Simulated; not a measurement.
# Hf2BeCN2: what a guessed cell relaxes into

Where does this trial cell of Hf2BeCN2 go when cell and atoms are let free?

Method: DFT PBE, scalar-relativistic, plane waves, PAW.

### Step 1. The structure to begin with

Symmetry: P4/mmm, No. 123, tetragonal system. Conventional cell: a = 3.451 Å, b = 3.451 Å, c = 6.103 Å, α = 90.00°, β = 90.00°, γ = 90.00°. Hf (site symmetry 4mm) is surrounded by 4 N at 2.27 Å and 4 Be at 2.85 Å and 4 C at 2.90 Å. Around Be (site symmetry 4/mmm) lie 4 N at 1.73 Å. C (site symmetry 4/mmm) is surrounded by 8 Hf at 2.90 Å and 2 Be at 3.05 Å. Around N (site symmetry mmm) lie 2 Be at 1.73 Å and 4 Hf at 2.27 Å.

Structure file:

```xyz
6
Lattice="3.4514 0.0000 0.0000 0.0000 3.4514 0.0000 0.0000 0.0000 6.1027" Properties=species:S:1:pos:R:3 pbc="T T T"
Hf    0.0000    0.0000    1.4801
Hf    0.0000    0.0000    4.6227
Be    1.7257    1.7257    0.0000
C     1.7257    1.7257    3.0514
N     0.0000    1.7257    0.0000
N     1.7257    0.0000    0.0000
```

The cell is invented: species swapped into a database cell of Sr2CuSeO2 (P4/mmm, No. 123), with Hf on the Sr sites, Be on the Cu sites, C on the Se sites and N on the O sites. Lengths come from tabulated atomic sizes and are only a guess.

### Step 2. Probe: one point on a coarse mesh

input.yaml

```yaml
crystal:
  lattice:
    - [3.45144766, 0.0, 0.0]
    - [0.0, 3.45144766, 0.0]
    - [0.0, 0.0, 6.10271064]
  atoms:
    - { symbol: Hf, position: [0.0, 0.0, 0.242525] }
    - { symbol: Hf, position: [0.0, 0.0, 0.757475] }
    - { symbol: Be, position: [0.5, 0.5, 0.0] }
    - { symbol: C, position: [0.5, 0.5, 0.5] }
    - { symbol: "N", position: [0.0, 0.5, 0.0] }
    - { symbol: "N", position: [0.5, 0.0, 0.0] }
basis:
  ecutwfc: 420
kpoints:
  mp_grid: { grid: [6, 6, 4] }
hamiltonian:
  xc: pbe
scf:
  occupations: { method: gaussian, width: 0.1 }
  lower_state_search: "off"
output:
  forces: true
  stress: true
  eigenvalues: true
```

On the command line:

```console
$ dft run input.yaml --threads 1 --pin off --max-ram 2048MiB --backend cpu --events-out ev --progress --plain --runs-dir out
```

Log, cut to the lines that bear on the results:

```text
Warning: RAYON_NUM_THREADS=1 ignored (pool sized by the plan → 1); use --threads N
[...]
Pseudopotentials: kind: paw
Pseudopotential: Hf, paw, valence charge 26, recommended cutoff 420 eV (normal), Hf.paw
Pseudopotential: Be, paw, valence charge 2, recommended cutoff 420 eV (normal), Be.paw
Pseudopotential: C, paw, valence charge 4, recommended cutoff 420 eV (normal), C.paw
Pseudopotential: N, paw, valence charge 5, recommended cutoff 420 eV (normal), N.paw
Functional definition: PBE
[...]
Crystal: 6 atoms, lattice volume = 72.698 Å³
Basis set: ecut = 420 eV, 1409 PW (Γ), exchange–correlation on 48×48×90 points (8 copies of the dense FFT grid, shifted against one another)
[...]
SCF converged after 9 iterations
Free energy (F): -32556.149204 eV
[...]
E sigma→0 (E₀):  -32556.144228 eV
Entropy (-TS):   -0.009951 eV (-1.659 meV/atom)
Fermi energy:    15.978119 eV
[...]
--- Forces (eV/Å), atoms counted from 1 ---
  atom   1  Hf     0.00000000     0.00000000    -0.31081695
  atom   2  Hf     0.00000000     0.00000000     0.31081695
  atom   3  Be     0.00000000     0.00000000     0.00000000
  atom   4  C      0.00000000     0.00000000     0.00000000
  atom   5  N      0.00000000     0.00000000     0.00000000
  atom   6  N      0.00000000    -0.00000000     0.00000000
[...]
--- Stress (GPa, compression-positive) ---
       -7.418271       0.000000       0.000000
        0.000000      -7.418271       0.000000
        0.000000       0.000000     -26.199504
  P = ⅓ Tr σ = -13.6787 GPa (-136.787 kbar)
--- Band table (eV; the first three rows and the last of 30) ---
[...]
```

It took 2.7 s on 1 thread of Intel Xeon 6975P-C (Granite Rapids), shared host; peak memory 0.42 GiB.

Read-out: pressure -13.7 GPa, largest force 0.31 eV/Å, gap on this mesh none (metal). A cheap, loose relaxation comes first.

### Step 3. Coarse relaxation

Edit input.yaml of step 2 so:

```diff
@@ -25 +25,6 @@
   eigenvalues: true
+relax:
+  adjacent_minimum: "off"
+  f_tol: 0.04
+  max_steps: 70
+  cell: { stress_tol: 0.4 }
```

On the command line:

```console
$ dft run input.yaml --threads 1 --pin off --max-ram 2048MiB --backend cpu --events-out ev --progress --plain --runs-dir out
```

Log:

```text
Warning: RAYON_NUM_THREADS=1 ignored (pool sized by the plan → 1); use --threads N
Engine: dft, x86_64-unknown-linux-gnu
[... 6 set-up lines as earlier in the session ...]
  parameter kappa = 0.804
  parameter beta = 0.06672455060314922
  exchange = pbe_x(kappa = kappa, mu = beta*pi^2/3)
  correlation = pbe_c(beta = beta)
Crystal: 6 atoms, lattice volume = 72.698 Å³
Basis set: ecut = 420 eV, 1409 PW (Γ), exchange–correlation on 48×48×90 points (8 copies of the dense FFT grid, shifted against one another)
Bands: 41, of which v1, the nominal top of the filled ones, is band 34 counted from 1 (33 counted from 0)
Symmetry: 16 space group operations
Space group: P4/mmm (ITA 123), of the structure as read, at distance tolerance 4.2e-5 Å
k-points: 30 of 144
Non-local potential: Hf, projectors of the file, l = 0: 3, l = 1: 2, l = 2: 2, l = 3: 3
Non-local potential: Be, projectors of the file, l = 0: 2, l = 1: 2, l = 2: 1
Non-local potential: C, projectors of the file, l = 0: 2, l = 1: 2, l = 2: 1
Non-local potential: N, projectors of the file, l = 0: 2, l = 1: 2, l = 2: 1
PAW form: soft (Blöchl's): semilocal exchange-correlation on the pseudo side does not see the compensation charge
PAW one-centre angular grid: Hf, 590 points (default); XC on 64 Gauss nodes
PAW one-centre angular grid: Be, 110 points (default); XC on 64 Gauss nodes
PAW one-centre angular grid: C, 110 points (default); XC on 64 Gauss nodes
PAW one-centre angular grid: N, 110 points (default); XC on 64 Gauss nodes
Initial density: superposition of atomic densities (neutral atoms: chi_scale 0, normalization atom), corrected by the library's trained network
Initial wavefunctions: pseudopotential atomic-orbital guess
Functional: x = pbe(κ = 0.804, μ = 0.2195149727645171), c = pbe(β = 0.06672455060314922)
SCF iter   1: F=—  HF=-32556.193061 eV  |F-HF|=—  |Δ(HF+E_count)|=         —  Δρ=1.31e-2  dr2=3.61e-1  ethr=1.77e-3  ⟨swp⟩=5.1  Hψ=4070  notcnv=0
preconditioner: auto → Kerker (q_TF=auto, 2.698 Å⁻¹)  [metal: Δε(μ)=0.069 eV  Ē_g=16.466 eV  σ=0.100 eV  W_gap=0.35  n_scr=20 (ndim 8)  ℏωp=34.8 eV  f_vac=0.000  D(μ)=1.33/eV (n_scr^D=2)]
SCF iter   2: F=—  HF=-32556.156636 eV  |F-HF|=—  |Δ(HF+E_count)|=   3.64e-2  Δρ=4.68e-3  dr2=3.65e-2  ethr=5.31e-4  ⟨swp⟩=2.0  Hψ=1547  notcnv=0  defer=46
SCF iter   3: F=—  HF=-32556.152392 eV  |F-HF|=—  |Δ(HF+E_count)|=   4.24e-3  Δρ=2.66e-3  dr2=1.69e-2  ethr=5.37e-5  ⟨swp⟩=1.1  Hψ=1174  notcnv=0  defer=46
SCF iter   4: F=—  HF=-32556.149697 eV  |F-HF|=—  |Δ(HF+E_count)|=   2.70e-3  Δρ=1.06e-3  dr2=1.91e-3  ethr=2.49e-5  ⟨swp⟩=2.5  Hψ=2101  notcnv=0  defer=46
SCF iter   5: F=—  HF=-32556.148918 eV  |F-HF|=—  |Δ(HF+E_count)|=   7.79e-4  Δρ=6.58e-4  dr2=4.08e-4  ethr=2.81e-6  ⟨swp⟩=2.0  Hψ=1891  notcnv=0  defer=46
SCF iter   6: F=—  HF=-32556.148856 eV  |F-HF|=—  |Δ(HF+E_count)|=   6.29e-5  Δρ=1.56e-4  dr2=3.50e-5  ethr=6.00e-7  ⟨swp⟩=3.0  Hψ=2213  notcnv=0  defer=46
SCF iter   7: F=—  HF=-32556.149204 eV  |F-HF|=—  |Δ(HF+E_count)|=   3.49e-4  Δρ=4.12e-5  dr2=1.35e-6  ethr=5.15e-8  ⟨swp⟩=2.0  Hψ=1948  notcnv=0  defer=47
SCF iter   8: F=—  HF=-32556.149204 eV  |F-HF|=—  |Δ(HF+E_count)|=   5.47e-7  Δρ=2.71e-5  dr2=5.78e-7  ethr=1.99e-9  ⟨swp⟩=2.0  Hψ=2185  notcnv=0  defer=47
SCF iter   9: F=-32556.149204 eV  HF=-32556.149204 eV  |F-HF|=1.01e-8  |Δ(HF+E_count)|=   1.14e-7  Δρ=5.23e-6  dr2=1.94e-8  ethr=1.47e-10  ⟨swp⟩=7.7  Hψ=5437  notcnv=0
SCF 1 converged in 9 iterations: F = -32556.149204 eV  dr2 = 1.94e-8
relax step   1: F+E_penalty+E_count = -32556.14920355 eV  Δ(F+E_penalty+E_count) = +0.000e0 eV  max|allowed force component| = 3.108e-1 eV/Å  Δτ_max = 0.0000 Å  P = -13.679 GPa  Ω = 72.698 Å³  (9 SCF iters, dr2 threshold 1.00e-7 eV, accepted)
Crystal: 6 atoms, lattice volume = 68.330 Å³
Basis set: ecut = 420 eV, 1335 PW (Γ), exchange–correlation on 48×48×90 points (8 copies of the dense FFT grid, shifted against one another)
Initial density: handed on by an earlier stage of this run
Initial wavefunctions: those handed on with the density
iter 1 solved again at ethr=5.56e-5 eV; its pass at ethr=3.10e-3 eV (dr2=3.78e-2 eV) is discarded
SCF iter   1: F=—  HF=-32556.585264 eV  |F-HF|=—  |Δ(HF+E_count)|=         —  Δρ=8.44e-3  dr2=3.94e-2  ethr=5.56e-5  ⟨swp⟩=2.1  Hψ=6488  notcnv=0
preconditioner: auto → Kerker (q_TF=auto, 2.726 Å⁻¹)  [metal: Δε(μ)=0.029 eV  Ē_g=16.681 eV  σ=0.100 eV  W_gap=0.16  n_scr=20 (ndim 8)  ℏωp=35.9 eV  f_vac=0.000  D(μ)=2.09/eV (n_scr^D=16)]
SCF iter   2: F=—  HF=-32556.577354 eV  |F-HF|=—  |Δ(HF+E_count)|=   7.91e-3  Δρ=4.33e-3  dr2=1.12e-2  ethr=5.56e-5  ⟨swp⟩=2.0  Hψ=1419  notcnv=0
SCF iter   3: F=—  HF=-32556.574704 eV  |F-HF|=—  |Δ(HF+E_count)|=   2.65e-3  Δρ=9.64e-4  dr2=8.10e-4  ethr=1.65e-5  ⟨swp⟩=2.0  Hψ=2016  notcnv=0
SCF iter   4: F=—  HF=-32556.574503 eV  |F-HF|=—  |Δ(HF+E_count)|=   2.02e-4  Δρ=5.93e-4  dr2=2.60e-4  ethr=1.19e-6  ⟨swp⟩=2.0  Hψ=2243  notcnv=0
SCF iter   5: F=—  HF=-32556.574654 eV  |F-HF|=—  |Δ(HF+E_count)|=   1.52e-4  Δρ=2.27e-4  dr2=3.13e-5  ethr=3.82e-7  ⟨swp⟩=2.0  Hψ=2240  notcnv=0
SCF iter   6: F=—  HF=-32556.574656 eV  |F-HF|=—  |Δ(HF+E_count)|=   1.39e-6  Δρ=5.61e-5  dr2=2.27e-6  ethr=4.61e-8  ⟨swp⟩=2.0  Hψ=2228  notcnv=0
SCF iter   7: F=-32556.574655 eV  HF=-32556.574655 eV  |F-HF|=1.35e-8  |Δ(HF+E_count)|=   4.87e-7  Δρ=1.35e-5  dr2=1.13e-7  ethr=8.82e-10  ⟨swp⟩=7.3  Hψ=6335  notcnv=0
SCF 2 converged in 7 iterations: F = -32556.574655 eV  dr2 = 1.13e-7
relax step   2: F+E_penalty+E_count = -32556.57465529 eV  Δ(F+E_penalty+E_count) = -4.255e-1 eV  max|allowed force component| = 2.514e-1 eV/Å  Δτ_max = 0.0300 Å  P = -5.921 GPa  Ω = 68.330 Å³  energy of the carried Pulay correction = +9.909e-3 eV  (7 SCF iters, dr2 threshold 6.00e-7 eV, accepted)
Crystal: 6 atoms, lattice volume = 65.417 Å³
Basis set: ecut = 420 eV, 1271 PW (Γ), exchange–correlation on 48×48×90 points (8 copies of the dense FFT grid, shifted against one another)
iter 1 solved again at ethr=3.24e-5 eV; its pass at ethr=3.10e-3 eV (dr2=2.21e-2 eV) is discarded
SCF iter   1: F=—  HF=-32556.630611 eV  |F-HF|=—  |Δ(HF+E_count)|=         —  Δρ=5.93e-3  dr2=2.23e-2  ethr=3.24e-5  ⟨swp⟩=2.0  Hψ=6724  notcnv=0
preconditioner: auto → Kerker (q_TF=auto, 2.746 Å⁻¹)  [metal: Δε(μ)=0.053 eV  Ē_g=16.820 eV  σ=0.100 eV  W_gap=0.28  n_scr=20 (ndim 8)  ℏωp=36.7 eV  f_vac=0.000  D(μ)=1.96/eV (n_scr^D=16)]
SCF iter   2: F=—  HF=-32556.625749 eV  |F-HF|=—  |Δ(HF+E_count)|=   4.86e-3  Δρ=2.11e-3  dr2=2.76e-3  ethr=3.24e-5  ⟨swp⟩=2.0  Hψ=1993  notcnv=0
SCF iter   3: F=—  HF=-32556.625296 eV  |F-HF|=—  |Δ(HF+E_count)|=   4.54e-4  Δρ=1.08e-3  dr2=8.35e-4  ethr=4.05e-6  ⟨swp⟩=2.0  Hψ=1878  notcnv=0
SCF iter   4: F=—  HF=-32556.625265 eV  |F-HF|=—  |Δ(HF+E_count)|=   3.04e-5  Δρ=4.94e-4  dr2=1.90e-4  ethr=1.23e-6  ⟨swp⟩=2.0  Hψ=2248  notcnv=0
SCF iter   5: F=—  HF=-32556.625431 eV  |F-HF|=—  |Δ(HF+E_count)|=   1.65e-4  Δρ=1.89e-4  dr2=2.04e-5  ethr=2.79e-7  ⟨swp⟩=2.0  Hψ=2227  notcnv=0
SCF iter   6: F=—  HF=-32556.625431 eV  |F-HF|=—  |Δ(HF+E_count)|=   8.25e-7  Δρ=5.89e-5  dr2=3.10e-6  ethr=3.01e-8  ⟨swp⟩=2.0  Hψ=2239  notcnv=0
SCF iter   7: F=-32556.625430 eV  HF=-32556.625431 eV  |F-HF|=3.18e-7  |Δ(HF+E_count)|=   5.76e-7  Δρ=2.28e-5  dr2=4.38e-7  ethr=8.82e-10  ⟨swp⟩=7.6  Hψ=6492  notcnv=0
SCF 3 converged in 7 iterations: F = -32556.625430 eV  dr2 = 4.38e-7
relax step   3: F+E_penalty+E_count = -32556.62543045 eV  Δ(F+E_penalty+E_count) = -5.078e-2 eV  max|allowed force component| = 5.847e-2 eV/Å  Δτ_max = 0.0103 Å  P = +1.935 GPa  Ω = 65.417 Å³  energy of the carried Pulay correction = +1.687e-2 eV  (7 SCF iters, dr2 threshold 6.00e-7 eV, accepted)
Crystal: 6 atoms, lattice volume = 66.068 Å³
Basis set: ecut = 420 eV, 1295 PW (Γ), exchange–correlation on 48×48×90 points (8 copies of the dense FFT grid, shifted against one another)
iter 1 solved again at ethr=2.42e-6 eV; its pass at ethr=3.10e-3 eV (dr2=1.65e-3 eV) is discarded
SCF iter   1: F=—  HF=-32556.627675 eV  |F-HF|=—  |Δ(HF+E_count)|=         —  Δρ=1.50e-3  dr2=1.59e-3  ethr=2.42e-6  ⟨swp⟩=2.0  Hψ=5755  notcnv=0
preconditioner: auto → Kerker (q_TF=auto, 2.741 Å⁻¹)  [metal: Δε(μ)=0.053 eV  Ē_g=16.805 eV  σ=0.100 eV  W_gap=0.27  n_scr=20 (ndim 8)  ℏωp=36.5 eV  f_vac=0.000  D(μ)=2.14/eV (n_scr^D=16)]
SCF iter   2: F=—  HF=-32556.627364 eV  |F-HF|=—  |Δ(HF+E_count)|=   3.11e-4  Δρ=5.12e-4  dr2=1.73e-4  ethr=2.34e-6  ⟨swp⟩=2.0  Hψ=1999  notcnv=0
SCF iter   3: F=—  HF=-32556.627662 eV  |F-HF|=—  |Δ(HF+E_count)|=   2.98e-4  Δρ=2.69e-4  dr2=5.82e-5  ethr=2.55e-7  ⟨swp⟩=2.0  Hψ=1712  notcnv=0
SCF iter   4: F=—  HF=-32556.627658 eV  |F-HF|=—  |Δ(HF+E_count)|=   3.67e-6  Δρ=1.14e-4  dr2=9.29e-6  ethr=8.57e-8  ⟨swp⟩=2.0  Hψ=2240  notcnv=0
SCF iter   5: F=—  HF=-32556.627652 eV  |F-HF|=—  |Δ(HF+E_count)|=   6.08e-6  Δρ=4.60e-5  dr2=1.29e-6  ethr=1.37e-8  ⟨swp⟩=2.0  Hψ=2234  notcnv=0
SCF iter   6: F=-32556.627652 eV  HF=-32556.627652 eV  |F-HF|=1.67e-7  |Δ(HF+E_count)|=   1.29e-7  Δρ=1.25e-5  dr2=1.93e-7  ethr=8.82e-10  ⟨swp⟩=6.5  Hψ=6019  notcnv=0
SCF 4 converged in 6 iterations: F = -32556.627652 eV  dr2 = 1.93e-7
relax step   4: F+E_penalty+E_count = -32556.62765187 eV  Δ(F+E_penalty+E_count) = -2.221e-3 eV  max|allowed force component| = 2.909e-2 eV/Å  Δτ_max = 0.0034 Å  P = +0.103 GPa  Ω = 66.068 Å³  energy of the carried Pulay correction = +1.529e-2 eV  (6 SCF iters, dr2 threshold 6.00e-7 eV, accepted)
Basis set: ecut = 420 eV, 1295 PW (Γ), exchange–correlation on 48×48×80 points (8 copies of the dense FFT grid, shifted against one another)
Initial wavefunctions: pseudopotential atomic-orbital guess (no wavefunctions were taken with the density)
iter 1 solved again at ethr=7.65e-8 eV; its pass at ethr=3.10e-3 eV (dr2=5.20e-5 eV) is discarded
SCF iter   1: F=—  HF=-32556.617711 eV  |F-HF|=—  |Δ(HF+E_count)|=         —  Δρ=3.44e-4  dr2=1.21e-5  ethr=7.65e-8  ⟨swp⟩=3.0  Hψ=7404  notcnv=0
preconditioner: auto → Kerker (q_TF=auto, 2.741 Å⁻¹)  [metal: Δε(μ)=0.029 eV  Ē_g=16.802 eV  σ=0.100 eV  W_gap=0.16  n_scr=20 (ndim 8)  ℏωp=36.5 eV  f_vac=0.000  D(μ)=2.10/eV (n_scr^D=16)]
SCF iter   2: F=—  HF=-32556.618096 eV  |F-HF|=—  |Δ(HF+E_count)|=   3.85e-4  Δρ=1.89e-4  dr2=5.85e-6  ethr=1.78e-8  ⟨swp⟩=2.0  Hψ=2251  notcnv=0
SCF iter   3: F=—  HF=-32556.618102 eV  |F-HF|=—  |Δ(HF+E_count)|=   5.57e-6  Δρ=1.03e-4  dr2=1.18e-6  ethr=8.60e-9  ⟨swp⟩=2.0  Hψ=1910  notcnv=0
SCF iter   4: F=—  HF=-32556.618105 eV  |F-HF|=—  |Δ(HF+E_count)|=   2.55e-6  Δρ=3.04e-5  dr2=1.28e-7  ethr=1.74e-9  ⟨swp⟩=2.0  Hψ=2009  notcnv=0
SCF iter   5: F=—  HF=-32556.618105 eV  |F-HF|=—  |Δ(HF+E_count)|=   1.94e-7  Δρ=5.88e-6  dr2=9.72e-9  ethr=1.88e-10  ⟨swp⟩=2.0  Hψ=2023  notcnv=0
SCF iter   6: F=-32556.618105 eV  HF=-32556.618105 eV  |F-HF|=5.31e-10  |Δ(HF+E_count)|=   9.62e-9  Δρ=1.47e-6  dr2=1.25e-9  ethr=5.65e-12  ⟨swp⟩=4.7  Hψ=4626  notcnv=0
SCF 5 converged in 6 iterations: F = -32556.618105 eV  dr2 = 1.25e-9
relax step   5: F+E_penalty+E_count = -32556.61810473 eV  Δ(F+E_penalty+E_count) = +9.547e-3 eV  max|allowed force component| = 3.266e-2 eV/Å  Δτ_max = 0.0000 Å  P = -0.093 GPa  Ω = 66.068 Å³  stress off target by 3.19e-1 GPa  SCF on the basis re-selected at this cell (its energy is not comparable with the rows above)  (6 SCF iters)
basis re-selected at this cell: Δ(F+E_penalty+E_count) = +9.547e-3 eV, ΔP = -0.196 GPa vs the last step (what re-selecting the basis moved, of the pressure what is left beyond the Pulay correction that the steps carried, after the strain that the cell walked since its last selection, with what the two solves' SCF thresholds leave and, on support functions, any second-order correction that the steps lacked; it is no measure of the basis error at this ecutwfc). The dense FFT grid was sized anew with the basis: this SCF ran on 24×24×40 points, the steps before it on 24×24×45, so part of this shift can come from that change (see relax.cell in the input reference). This SCF's stress stands 3.19e-1 GPa from its target on what of the cell is left free (relax.cell.stress_tol is 4.00e-1 GPa) and its largest allowed force component is 3.27e-2 eV/Å (relax.f_tol is 4.00e-2 eV/Å): within both
SCF converged after 6 iterations
Free energy (F): -32556.618105 eV
Harris-Foulkes:  -32556.618105 eV  (|F-HF|=5.31e-10)
Internal energy: -32556.607606 eV  (E = F + TS)
E sigma→0 (E₀):  -32556.612855 eV
Entropy (-TS):   -0.010499 eV (-1.750 meV/atom)
Fermi energy:    17.586636 eV
--- Per-component energies (eV) ---
  E_band       = 84.153027
  E_kinetic    = 1215.922501
  E_local      = -11659.115035  (includes V_loc(G=0)·N_el)
  E_nonlocal   = -2365.297336
  E_hartree    = 5426.843923
  E_xc         = -788.196955
  E_vxc        = -766.058000  (∫ρ·V_xc dr)
  E_paw        = -14266.211100  (= ΣΔE_a)
  E_vpaw       = 2805.013693  (= ΣTr[D̂ρ^β])
  E_aug_tail   = 0.000204  (compensation charges beyond the density's cutoff)
  E_ewald      = -10120.553807
  E_smearing   = -0.010499  (= −TS)
  E_closure    = 0.000000  (closes the sum)
  Σ components = -32556.618105   (vs F -32556.618105, Δ=0.00e0)
--- Forces (eV/Å), atoms counted from 1 ---
  atom   1  Hf     0.00000000     0.00000000     0.03265672
  atom   2  Hf     0.00000000     0.00000000    -0.03265672
  atom   3  Be     0.00000000     0.00000000     0.00000000
  atom   4  C      0.00000000     0.00000000     0.00000000
  atom   5  N      0.00000000     0.00000000     0.00000000
  atom   6  N     -0.00000000     0.00000000     0.00000000
  max |Σ_I F_I| component: 1.28e-29 eV/Å
--- Stress (GPa, compression-positive) ---
        0.020054       0.000000       0.000000
        0.000000       0.020054       0.000000
        0.000000       0.000000      -0.319125
  P = ⅓ Tr σ = -0.0930 GPa (-0.930 kbar)
--- Band table (eV; the first three rows and the last of 30) ---
  k-point 0: bands = ["-44.8025", "-44.7219", "-14.2364", "-13.4169", "-13.4169", "-13.2583", "-13.2583", "-13.0066", "0.6336", "4.1194", "5.2483", "5.2507", "5.2507", "5.2960", "5.3126", "5.3126", "5.3131", "5.3207", "5.3207", "5.3313", "5.3366", "5.3553", "5.3553", "5.7021", "7.9775", "10.1032", "10.3260", "10.3260", "13.0903", "15.3850", "15.5808", "15.5808", "17.5326", "18.0301", "18.0301", "18.6968", "20.5274", "21.1860", "21.6121", "22.0854", "22.0854"]
  k-point 1: bands = ["-44.7910", "-44.7337", "-14.0760", "-13.3965", "-13.3965", "-13.2794", "-13.2794", "-13.1954", "0.7067", "4.1198", "5.2592", "5.2611", "5.2611", "5.2902", "5.3137", "5.3137", "5.3158", "5.3164", "5.3188", "5.3188", "5.3333", "5.3421", "5.3421", "5.7131", "7.4805", "10.3684", "10.3684", "11.0169", "13.0006", "15.1780", "15.7649", "15.7649", "17.4116", "17.5829", "17.5829", "19.1909", "20.6473", "21.4505", "21.5069", "21.9225", "21.9225"]
  k-point 2: bands = ["-44.7668", "-44.7580", "-13.7552", "-13.5443", "-13.3622", "-13.3622", "-13.3143", "-13.3143", "0.7813", "4.1202", "5.2718", "5.2775", "5.2775", "5.2845", "5.2995", "5.3125", "5.3125", "5.3156", "5.3156", "5.3225", "5.3267", "5.3267", "5.3271", "5.7238", "7.1294", "10.4112", "10.4112", "12.0875", "12.9161", "14.2857", "16.0794", "16.0794", "17.0259", "17.0259", "18.5865", "19.8466", "19.9248", "20.8519", "21.2052", "21.7935", "21.7935"]
  k-point 29: bands = ["-44.7503", "-44.7417", "-13.6383", "-13.6156", "-13.6156", "-13.5342", "-13.5342", "-13.4797", "2.4567", "2.4567", "5.2726", "5.3024", "5.3028", "5.3038", "5.3043", "5.3044", "5.3044", "5.3070", "5.3070", "5.3168", "5.3168", "5.3304", "5.3727", "5.3727", "8.9302", "8.9877", "10.7287", "13.6600", "13.6600", "14.5264", "14.5264", "16.5035", "16.9771", "17.6120", "18.1502", "18.3206", "21.3721", "21.3721", "21.8688", "22.4175", "23.4807"]
--- Relaxed structure (4 steps of the walk, 4 accepted, 1 SCFs on fresh bases) ---
  F+E_penalty+E_count = -32556.61810473 eV   max|allowed force component| = 3.266e-2 eV/Å   (the final SCF, on the basis selected at the relaxed cell)
  cell:  # Å, volume = 66.0676 Å³
    - [3.405146149534734, 7.167139164134767e-34, 0.0]
    - [7.167139164134767e-34, 3.405146149534734, 0.0]
    - [0.0, 0.0, 5.697925070054252]
  atoms:
    - { symbol: Hf, position: [-5.812566850291947e-36, -8.355564847294673e-37, 0.24856561222016746] }
    - { symbol: Hf, position: [-5.812566850291947e-36, -6.1758522784351926e-37, 0.7514343877798326] }
    - { symbol: Be, position: [0.5, 0.5, 0.0] }
    - { symbol: C, position: [0.5, 0.5, 0.5] }
    - { symbol: N, position: [-2.499403745625536e-35, 0.5, 0.0] }
    - { symbol: N, position: [0.5, 1.7800985979019153e-36, 0.0] }
```

It took 16 s on 1 thread of Intel Xeon 6975P-C (Granite Rapids), shared host; peak memory 0.47 GiB.

Step by step:

| step | E - E(step 1) (eV/cell) | largest force component (eV/Å) | pressure (GPa) | volume (Å³) |
| --- | --- | --- | --- | --- |
| 1 | 0.0000 | 0.3108 | -13.68 | 72.70 |
| 2 | -0.4255 | 0.2514 | -5.92 | 68.33 |
| 3 | -0.4762 | 0.0585 | 1.94 | 65.42 |
| 4 | -0.4784 | 0.0291 | 0.10 | 66.07 |
| 5 | -0.4689 | 0.0327 | -0.09 | 66.07 |

Step 1 is the start. Step 5 repeats the geometry before it on a plane-wave basis chosen anew for that cell, so its energy need not be comparable with the rows above.

|  | before | after | change |
| --- | --- | --- | --- |
| a (Å) | 3.451 | 3.405 | -1.3 % |
| b (Å) | 3.451 | 3.405 | -1.3 % |
| c (Å) | 6.103 | 5.698 | -6.6 % |
| volume (Å³/atom) | 12.12 | 11.01 | -9.1 % |
| shortest distance (Å) | 1.726 | 1.703 | -1.3 % |
| space group (0.01 Å) | P4/mmm | P4/mmm | same |

The run keeps the 16 symmetry operations of the start, so it could not have lowered the symmetry.

(Continued in part 2 of 3.)
